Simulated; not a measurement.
# TaN: stress in a strained cell, part 2 of 2

TaN is deformed so: zz strain of +1 %. What stress and forces result, by LAPW, PAW and all-electron datasets made for the crystal?

DFT LDA; a database cell (COD). «Crystal datasets» are all-electron PAW datasets made for this crystal.

**5. Datasets made for this crystal**

Input file input.yaml:

```yaml
crystal:
  lattice:
    - [3.0500010905, 0.0, 0.0]
    - [-1.5250005453, 2.641378426, 0.0]
    - [0.0, 0.0, 4.9894]
  atoms:
    - { symbol: Ta, position: [0.3333333333, 0.6666666667, 0.0] }
    - { symbol: Ta, position: [0.6666666667, 0.3333333333, 0.5] }
    - { symbol: "N", position: [0.3333333333, 0.6666666667, 0.385] }
    - { symbol: "N", position: [0.6666666667, 0.3333333333, 0.885] }
kpoints:
  mp_grid: { grid: [9, 9, 5] }
scf:
  occupations: { method: fermi_dirac, width: 0.03 }
hamiltonian:
  xc: lda
  pseudopotentials: { kind: all_electron, datasets: crystal }
output:
  forces: true
  stress: true
  eigenvalues: true
  efg: { contact_densities: true }
```

Run with:

```
$ dft run input.yaml --threads 1 --pin off --max-ram 4096MiB --backend cpu --events-out ev --progress --plain --runs-dir out
```

The program printed:

```text
hamiltonian.pseudopotentials.datasets: crystal makes datasets for this crystal and solves the spheres of its atoms anew in each pass: cutoff 560.0 eV, the density's 2240.0 eV; for an error of 0.50 meV an atom under PBE, 2.0 meV for the cell; an energy difference from a run of another recipe may be off by several times the error for the cell, under r2SCAN by more, where some 0.1 meV an atom stays at smaller errors; N in spheres of 0.778 Å, 5 of its electrons in bands; Ta in spheres of 1.069 Å, 27 of its electrons in bands
band count auto-derived: 43 (N_el = 64.0; filled up to band 32; 39 by the electrons, moments and atoms)
Ta: output.efg is read without spin–orbit coupling, which moves field gradients at and beside such atoms by some per cent and up to a factor of two; PAW files take it under magnetization.noncollinear and magnetization.spin_orbit
Engine: dft
Pseudopotentials: kind: all_electron
Pseudopotential: Ta, paw, valence charge 27, recommended cutoff 560 eV (normal), Koelling and Harmon's equation, gaussian nucleus
Pseudopotential: N, paw, valence charge 5, recommended cutoff 560 eV (normal), Koelling and Harmon's equation, gaussian nucleus
Functional definition: SPW92
  exchange = slater_x
  correlation = pw_c
Crystal: 4 atoms, lattice volume = 40.196 Å³
Basis set: ecut = 560 eV, 1189 PW (Γ)
Bands: 43, of which v1, the nominal top of the filled ones, is band 32 counted from 1 (31 counted from 0)
Symmetry: 12 space group operations
Space group: P63mc (ITA 186), of the structure as read, at distance tolerance 3.4e-5 Å
k-points: 36 of 405 (time reversal used)
Non-local potential: Ta, projectors of the file, l = 0: 2, l = 1: 2, l = 2: 1, l = 3: 2
Non-local potential: N, projectors of the file, l = 0: 1, l = 1: 1
PAW form: soft (Blöchl's): semilocal exchange-correlation on the pseudo side does not see the compensation charge
PAW one-centre angular grid: Ta, 590 points (default); XC on its mesh's 1739 points in the sphere
PAW one-centre angular grid: N, 110 points (default); XC on its mesh's 1873 points in the sphere
Initial density: superposition of atomic densities (neutral atoms: chi_scale 0, normalization atom)
Initial wavefunctions: pseudopotential atomic-orbital guess
Functional: x = slater, c = lda
iter 1 solved again at ethr=3.66e-2 eV; its pass at ethr=1.00e-1 eV (dr2=2.34e1 eV) is discarded
SCF iter   1: F=—  HF=-851605.481612 eV  |F-HF|=—  |Δ(HF+E_count)|=         —  Δρ=2.44e-1  dr2=2.34e1  ethr=3.66e-2  ⟨swp⟩=2.0  Hψ=7494  notcnv=0
preconditioner: auto → Resta (q_TF=auto, 2.948 Å⁻¹)  ε∞=4.4  [insulator: Δε(μ)=0.095 eV  Ē_g=24.597 eV  σ=0.030 eV  W_gap=0.62  n_scr=22 (ndim 8)  ℏωp=45.4 eV  f_vac=0.000  D(μ)=2.13/eV (n_scr^D=22)  ε∞_Penn≈4.4]
iter 2 solved again at ethr=9.69e-4 eV; its pass at ethr=3.65e-2 eV (dr2=6.20e-1 eV) is discarded
SCF iter   2: F=—  HF=-851599.286074 eV  |F-HF|=—  |Δ(HF+E_count)|=    6.20e0  Δρ=4.96e-2  dr2=6.14e-1  ethr=9.69e-4  ⟨swp⟩=2.4  Hψ=6771  notcnv=0  defer=2
preconditioner: auto → Kerker (q_TF=auto, 2.948 Å⁻¹)  [metal: Δε(μ)=0.064 eV  Ē_g=25.044 eV  σ=0.030 eV  W_gap=0.45  n_scr=22 (ndim 8)  ℏωp=45.4 eV  f_vac=0.000  D(μ)=2.31/eV (n_scr^D=22)]
SCF iter   3: F=—  HF=-851599.098922 eV  |F-HF|=—  |Δ(HF+E_count)|=   1.87e-1  Δρ=2.85e-2  dr2=1.41e-1  ethr=9.60e-4  ⟨swp⟩=2.4  Hψ=3114  notcnv=0  defer=7
SCF iter   4: F=—  HF=-851599.064397 eV  |F-HF|=—  |Δ(HF+E_count)|=   3.45e-2  Δρ=9.21e-3  dr2=1.69e-2  ethr=2.20e-4  ⟨swp⟩=3.2  Hψ=3380  notcnv=0  defer=6
SCF iter   5: F=—  HF=-851599.051795 eV  |F-HF|=—  |Δ(HF+E_count)|=   1.26e-2  Δρ=3.02e-3  dr2=2.88e-3  ethr=2.64e-5  ⟨swp⟩=3.2  Hψ=4102  notcnv=0  defer=7
SCF iter   6: F=—  HF=-851599.053256 eV  |F-HF|=—  |Δ(HF+E_count)|=   1.46e-3  Δρ=7.25e-4  dr2=1.87e-4  ethr=4.50e-6  ⟨swp⟩=2.4  Hψ=3251  notcnv=0
SCF iter   7: F=—  HF=-851599.053221 eV  |F-HF|=—  |Δ(HF+E_count)|=   3.54e-5  Δρ=3.21e-4  dr2=4.09e-5  ethr=2.92e-7  ⟨swp⟩=2.9  Hψ=2785  notcnv=0
SCF iter   8: F=—  HF=-851599.053213 eV  |F-HF|=—  |Δ(HF+E_count)|=   8.12e-6  Δρ=6.51e-5  dr2=2.01e-6  ethr=6.39e-8  ⟨swp⟩=2.6  Hψ=2746  notcnv=0
SCF iter   9: F=—  HF=-851599.053212 eV  |F-HF|=—  |Δ(HF+E_count)|=   5.64e-7  Δρ=1.91e-5  dr2=1.05e-7  ethr=3.13e-9  ⟨swp⟩=3.0  Hψ=3496  notcnv=0
SCF iter  10: F=-851599.053212 eV  HF=-851599.053212 eV  |F-HF|=2.79e-9  |Δ(HF+E_count)|=   5.73e-8  Δρ=3.89e-6  dr2=5.35e-9  ethr=1.64e-10  ⟨swp⟩=3.0  Hψ=3151  notcnv=0
SCF 1 converged in 10 iterations: F = -851599.053212 eV  dr2 = 5.35e-9
  Residual-converged pass: ⟨swp⟩=3.1  Hψ=2441  notcnv=0  max |occ|·‖R‖ = 6.5e-6 eV (tolerance 6.7e-6 eV)  dr2=5.37e-9  dr2_onsite=4.61e-9  max |Δocc| = 9.5e-10
SCF converged after 10 iterations
Free energy (F): -851599.053212 eV
Harris-Foulkes:  -851599.053212 eV  (|F-HF|=2.79e-9)
Internal energy: -851599.046615 eV  (E = F + TS)
E sigma→0 (E₀):  -851599.049913 eV
Entropy (-TS):   -0.006597 eV (-1.649 meV/atom)
Past the cutoff: the bands carry plane waves up to 1.75 times it, of which those up to 1.5 times it add -0.000269 eV an atom, each by itself; the spheres take 0.000275 eV an atom off the energy for waves past 1.75 times it
By the cutoff:   a pressure is off by up to 0.009 GPa (1.2 times the spheres' own share and the shells' term, over an atom's volume, and 0.004 GPa: a bound that held against runs at twice the plane waves)
Past the cutoffs: a stress includes 0.0015 GPa for waves and charges beyond them, in addition to the slope of what the spheres take
In the spheres:  the bands' charges fall short by 5.9e-7 e at most (sound up to 1e-3)
Fermi energy:    27.685361 eV
--- Per-component energies (eV) ---
  The terms above E_closure are by the made datasets' own strengths, without shells solved beside the bands.
--- Forces (eV/Å), atoms counted from 1 ---
  atom   1  Ta    -0.00000000    -0.00000000     2.68044099
  atom   2  Ta     0.00000000     0.00000000     2.68044099
  atom   3  N     -0.00000000    -0.00000000    -2.68041362
  atom   4  N      0.00000000     0.00000000    -2.68041362
  max |Σ_I F_I| component: 5.47e-5 eV/Å
--- Stress (GPa, compression-positive) ---
      119.136083      -0.000000       0.000000
        0.000000     119.136083      -0.000000
        0.000000      -0.000000      91.104864
  P = ⅓ Tr σ = 109.7923 GPa (1097.923 kbar)
--- PAW observables at the nuclei: V_zz in 10²¹ V/m², potentials from the cell's mean, atoms counted from 1 ---
  atom   1  Ta V_zz =   +12.994492   η = 0.0000   by run symmetry: allowed
            electrostatic potential = -14498.155018 V   contact ρ = 8119602.831997 e/Å³
  atom   2  Ta V_zz =   +12.994492   η = 0.0000   by run symmetry: allowed
            electrostatic potential = -14498.155018 V   contact ρ = 8119602.831997 e/Å³
  atom   3  N  V_zz =    +0.988982   η = 0.0000   by run symmetry: allowed
            electrostatic potential = -529.755602 V   contact ρ = 1391.631034 e/Å³
  atom   4  N  V_zz =    +0.988982   η = 0.0000   by run symmetry: allowed
            electrostatic potential = -529.755602 V   contact ρ = 1391.631034 e/Å³
--- Band table (eV; the first three rows and the last of 36) ---
  k-point 0: bands = ["-40.7367", "-40.6508", "-8.3939", "-7.3702", "-7.3702", "-7.1950", "-7.1950", "-7.1232", "7.1350", "7.4632", "7.6635", "7.6945", "7.6945", "7.6956", "7.6956", "7.7183", "7.7230", "7.7230", "7.7521", "7.7521", "7.7655", "7.7677", "9.2273", "10.5173", "18.9833", "18.9833", "19.2509", "19.8886", "19.8886", "20.1254", "26.8806", "26.8806", "27.4668", "29.8481", "30.2572", "30.2572", "32.1978", "33.2569", "34.2013"]
  k-point 1: bands = ["-40.7285", "-40.6590", "-8.2842", "-7.3537", "-7.3537", "-7.2583", "-7.2119", "-7.2119", "7.1965", "7.4478", "7.6685", "7.6897", "7.6897", "7.6908", "7.6908", "7.7129", "7.7319", "7.7319", "7.7535", "7.7535", "7.7657", "7.7675", "9.4014", "10.4710", "19.0082", "19.0391", "19.0391", "19.6549", "19.7670", "19.7670", "27.2383", "27.2383", "27.9894", "30.1559", "30.1559", "30.2548", "32.6317", "33.3151", "34.0515"]
  k-point 2: bands = ["-40.7072", "-40.6806", "-7.9868", "-7.5963", "-7.3102", "-7.3102", "-7.2561", "-7.2561", "7.3115", "7.3994", "7.6819", "7.6839", "7.6839", "7.6849", "7.6849", "7.6989", "7.7452", "7.7452", "7.7529", "7.7529", "7.7663", "7.7670", "9.8357", "10.2607", "18.6982", "18.9130", "19.2135", "19.2135", "19.4889", "19.4889", "28.2034", "28.2034", "29.0828", "29.4112", "29.4112", "30.0720", "33.7375", "34.1265", "34.5097"]
  k-point 35: bands = ["-40.6268", "-40.6268", "-8.3409", "-8.3409", "-7.9334", "-7.8284", "-7.4121", "-7.4121", "7.6098", "7.6098", "7.6790", "7.6790", "7.7046", "7.7046", "7.7078", "7.7128", "7.7230", "7.7230", "7.7302", "7.7312", "7.7312", "7.7323", "11.4562", "11.4562", "19.1273", "19.1273", "19.6818", "20.5323", "21.6413", "21.6413", "25.4575", "25.9317", "28.9452", "28.9452", "30.3814", "30.8319", "32.4868", "32.4868", "35.2269"]
```

Run time: 44 s. Hardware: 1 thread of Arm Neoverse V2, shared host; peak memory 0.86 GiB.

In short: pressure 109.79 GPa; no gap; largest force 2.680 eV/Å; Vzz Ta1 12.99 (η = 0.00), N3 0.99 (η = 0.00) (10²¹ V/m²).

**6. Stress and forces compared**

Stress (GPa, compression positive):

| method | xx | yy | zz | yz | xz | xy |
| --- | --- | --- | --- | --- | --- | --- |
| LAPW | 119.14 | 119.14 | 91.11 | 0.00 | 0.00 | 0.00 |
| PAW | 121.39 | 121.39 | 92.97 | 0.00 | 0.00 | 0.00 |
| crystal datasets | 119.14 | 119.14 | 91.10 | 0.00 | 0.00 | 0.00 |

Forces (eV/Å):

| atom | LAPW x | LAPW y | LAPW z | PAW x | PAW y | PAW z | crystal datasets x | crystal datasets y | crystal datasets z |
| --- | --- | --- | --- | --- | --- | --- | --- | --- | --- |
| Ta1 | 0.000 | 0.000 | 2.680 | 0.000 | 0.000 | 2.708 | 0.000 | 0.000 | 2.680 |
| Ta2 | 0.000 | 0.000 | 2.680 | 0.000 | 0.000 | 2.708 | 0.000 | 0.000 | 2.680 |
| N3 | 0.000 | 0.000 | -2.680 | 0.000 | 0.000 | -2.708 | 0.000 | 0.000 | -2.680 |
| N4 | 0.000 | 0.000 | -2.680 | 0.000 | 0.000 | -2.708 | 0.000 | 0.000 | -2.680 |

| method | pressure (GPa) | largest force (eV/Å) | Vzz Ta1 (10²¹ V/m²) | Vzz N3 (10²¹ V/m²) | SCF cycles, all passes |
| --- | --- | --- | --- | --- | --- |
| LAPW | 109.80 | 2.680 | – | – | 10 |
| PAW | 111.91 | 2.708 | 14.08 | 1.01 | 7 |
| crystal datasets | 109.79 | 2.680 | 12.99 | 0.99 | 10 |

**7. Results**

This closing draws on all 2 parts.

```
                                 quantity                                                 value
                                 pressure  LAPW 109.80, PAW 111.91, crystal datasets 109.79 GPa
largest shear or deviatoric stress (LAPW)                                             18.69 GPa
```

**Reading.** The largest part of the stress beyond the pressure is 18.69 GPa in size, in the zz component; the atoms are carried along and not relaxed. No run of the undeformed cell stands beside it, so the pressure holds what the given cell had before the change. PAW: stress within 2.25 GPa of LAPW, forces within 28 meV/Å. Crystal datasets: stress within 0.01 GPa of LAPW, forces within 1 meV/Å. Spin-orbit coupling is left out, though the cell holds Ta; in elements this heavy it can shift bands and gaps by tenths of an eV.
